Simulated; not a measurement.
**Si: B on a Si site**

What does B on a Si site do to the electrons of Si? The defect is relaxed in a supercell and its densities are compared with the perfect crystal's.

Program: an electronic-structure code. Level of theory: DFT PBE, scalar-relativistic, plane waves, PAW. These are calculated values, not measurements.

### 1 The system as given

The structure is monoclinic, space group C2/m (No. 12). The conventional cell has a = 13.829 Å, b = 3.846 Å, c = 6.333 Å, α = 90.00°, β = 96.77°, γ = 90.00°. Around Si (site symmetry m) lie 4 Si at 2.34 to 2.38 Å. Si (site symmetry m) has 4 Si at 2.38 to 2.41 Å as nearest neighbours. Around Si (site symmetry m) lie 4 Si at 2.32 to 2.34 Å. Around Si (site symmetry m) lie 4 Si at 2.32 to 2.41 Å.

As a file:

```
CELL_PARAMETERS angstrom
0.00000 -7.69186 0.00000
6.16740 1.92297 6.28881
-7.66113 1.92297 6.28881
ATOMIC_POSITIONS crystal
Si 0.21849 0.49251 0.38145
Si 0.46849 0.99251 0.88145
Si 0.71849 0.49251 0.38145
Si 0.96849 0.99251 0.88145
Si 0.03151 0.00749 0.11855
Si 0.28151 0.50749 0.61855
Si 0.53151 0.00749 0.11855
Si 0.78151 0.50749 0.61855
Si 0.16335 0.88570 0.76770
Si 0.66335 0.88570 0.76770
Si 0.41335 0.38570 0.26770
Si 0.91335 0.38570 0.26770
Si 0.08665 0.61430 0.73230
Si 0.58665 0.61430 0.73230
Si 0.33665 0.11430 0.23230
Si 0.83665 0.11430 0.23230
Si 0.01433 0.24140 0.81591
Si 0.51433 0.24140 0.81591
Si 0.26433 0.74140 0.31591
Si 0.76433 0.74140 0.31591
Si 0.23567 0.25860 0.68409
Si 0.73567 0.25860 0.68409
Si 0.48567 0.75860 0.18409
Si 0.98567 0.75860 0.18409
Si 0.14639 0.01990 0.56568
Si 0.64639 0.01990 0.56568
Si 0.39639 0.51990 0.06568
Si 0.89639 0.51990 0.06568
Si 0.10361 0.48010 0.93432
Si 0.60361 0.48010 0.93432
Si 0.35361 0.98010 0.43432
Si 0.85361 0.98010 0.43432
```

The runs take a perfect supercell of 32 atoms; the defect goes to fractional position (0.218, 0.492, 0.382).

### 2 The perfect supercell

The input, input.yaml:

```yaml
crystal:
  lattice:
    - [-1.0e-06, -7.691861, 0.0]
    - [6.1674, 1.922965, 6.288814]
    - [-7.661131, 1.922965, 6.288814]
  atoms:
    - { symbol: Si, position: [0.218491, 0.492512, 0.381452] }
    - { symbol: Si, position: [0.468491, 0.992512, 0.881452] }
    - { symbol: Si, position: [0.718491, 0.492512, 0.381452] }
    - { symbol: Si, position: [0.968491, 0.992512, 0.881452] }
    - { symbol: Si, position: [0.031509, 0.007488, 0.118548] }
    - { symbol: Si, position: [0.281509, 0.507488, 0.618548] }
    - { symbol: Si, position: [0.531509, 0.007488, 0.118548] }
    - { symbol: Si, position: [0.781509, 0.507488, 0.618548] }
    - { symbol: Si, position: [0.163349, 0.885698, 0.767698] }
    - { symbol: Si, position: [0.663349, 0.885698, 0.767698] }
    - { symbol: Si, position: [0.413349, 0.385698, 0.267698] }
    - { symbol: Si, position: [0.913349, 0.385698, 0.267698] }
    - { symbol: Si, position: [0.086651, 0.614302, 0.732302] }
    - { symbol: Si, position: [0.586651, 0.614302, 0.732302] }
    - { symbol: Si, position: [0.336651, 0.114302, 0.232302] }
    - { symbol: Si, position: [0.836651, 0.114302, 0.232302] }
    - { symbol: Si, position: [0.014327, 0.241397, 0.815911] }
    - { symbol: Si, position: [0.514327, 0.241397, 0.815911] }
    - { symbol: Si, position: [0.264327, 0.741397, 0.315911] }
    - { symbol: Si, position: [0.764327, 0.741397, 0.315911] }
    - { symbol: Si, position: [0.235673, 0.258603, 0.684089] }
    - { symbol: Si, position: [0.735673, 0.258603, 0.684089] }
    - { symbol: Si, position: [0.485673, 0.758603, 0.184089] }
    - { symbol: Si, position: [0.985673, 0.758603, 0.184089] }
    - { symbol: Si, position: [0.146394, 0.019898, 0.565679] }
    - { symbol: Si, position: [0.646394, 0.019898, 0.565679] }
    - { symbol: Si, position: [0.396394, 0.519898, 0.065679] }
    - { symbol: Si, position: [0.896394, 0.519898, 0.065679] }
    - { symbol: Si, position: [0.103606, 0.480102, 0.934321] }
    - { symbol: Si, position: [0.603606, 0.480102, 0.934321] }
    - { symbol: Si, position: [0.353606, 0.980102, 0.434321] }
    - { symbol: Si, position: [0.853606, 0.980102, 0.434321] }
basis:
  ecutwfc: 420
  fft_grid_basis: typed
kpoints:
  mp_grid: { grid: [2, 2, 1] }
hamiltonian:
  xc: pbe
  pseudopotentials: { kind: paw }
scf:
  occupations: { method: gaussian, width: 0.05 }
output:
  forces: true
  stress: false
  eigenvalues: true
  bader: false
  write_density: true
  volumetric_format: npy
```

Command:

```sh
> dft run input.yaml --threads 4 --pin off --max-ram 10240MiB --backend cpu --events-out ev --progress --plain --runs-dir out
```

Output, shortened:

```text
Warning: RAYON_NUM_THREADS=4 ignored (pool sized by the plan → 4); use --threads N
[...]
Pseudopotentials: kind: paw
Pseudopotential: Si, paw, valence charge 4, recommended cutoff 420 eV (normal), Si.paw
Functional definition: PBE
[...]
Crystal: 32 atoms, lattice volume = 668.923 Å³
Basis set: ecut = 420 eV, 13067 PW (Γ), exchange–correlation on 108×128×144 points (8 copies of the dense FFT grid, shifted against one another)
Bands: 96, of which v1, the nominal top of the filled ones, is band 64 counted from 1 (63 counted from 0)
Symmetry: 8 space group operations
Space group: C2/m (ITA 12), of the structure as read, at distance tolerance 8.7e-5 Å
k-points: 4
[...]
SCF iter   7: F=-20342.882565 eV  HF=-20342.882565 eV  |F-HF|=3.64e-9  |Δ(HF+E_count)|=   1.77e-7  Δρ=7.72e-7  dr2=8.42e-9  ethr=7.81e-11  ⟨swp⟩=10.5  Hψ=1358  notcnv=0
[...]
SCF converged after 7 iterations
Free energy (F): -20342.882565 eV
[...]
E sigma→0 (E₀):  -20342.882558 eV
Entropy (-TS):   -0.000013 eV (-0.000 meV/atom)
Fermi energy:    6.127522 eV
[...]
--- Forces (eV/Å), atoms counted from 1 ---
  atom   1  Si    -0.06081523     0.03558333     0.04783416
  atom   2  Si    -0.06081523     0.03558333     0.04783416
  atom   3  Si    -0.06081523     0.03558333     0.04783416
  atom   4  Si    -0.06081523     0.03558333     0.04783416
  atom   5  Si     0.06081523    -0.03558333    -0.04783416
  atom   6  Si     0.06081523    -0.03558333    -0.04783416
  atom   7  Si     0.06081523    -0.03558333    -0.04783416
  atom   8  Si     0.06081523    -0.03558333    -0.04783416
[...]
--- Band table (eV) ---
[...]
```

Run time: 4.2 s. Hardware: 4 threads of Arm Neoverse V1, shared host; peak memory 1.7 GiB.

(Part 1 of 4 ends here.)
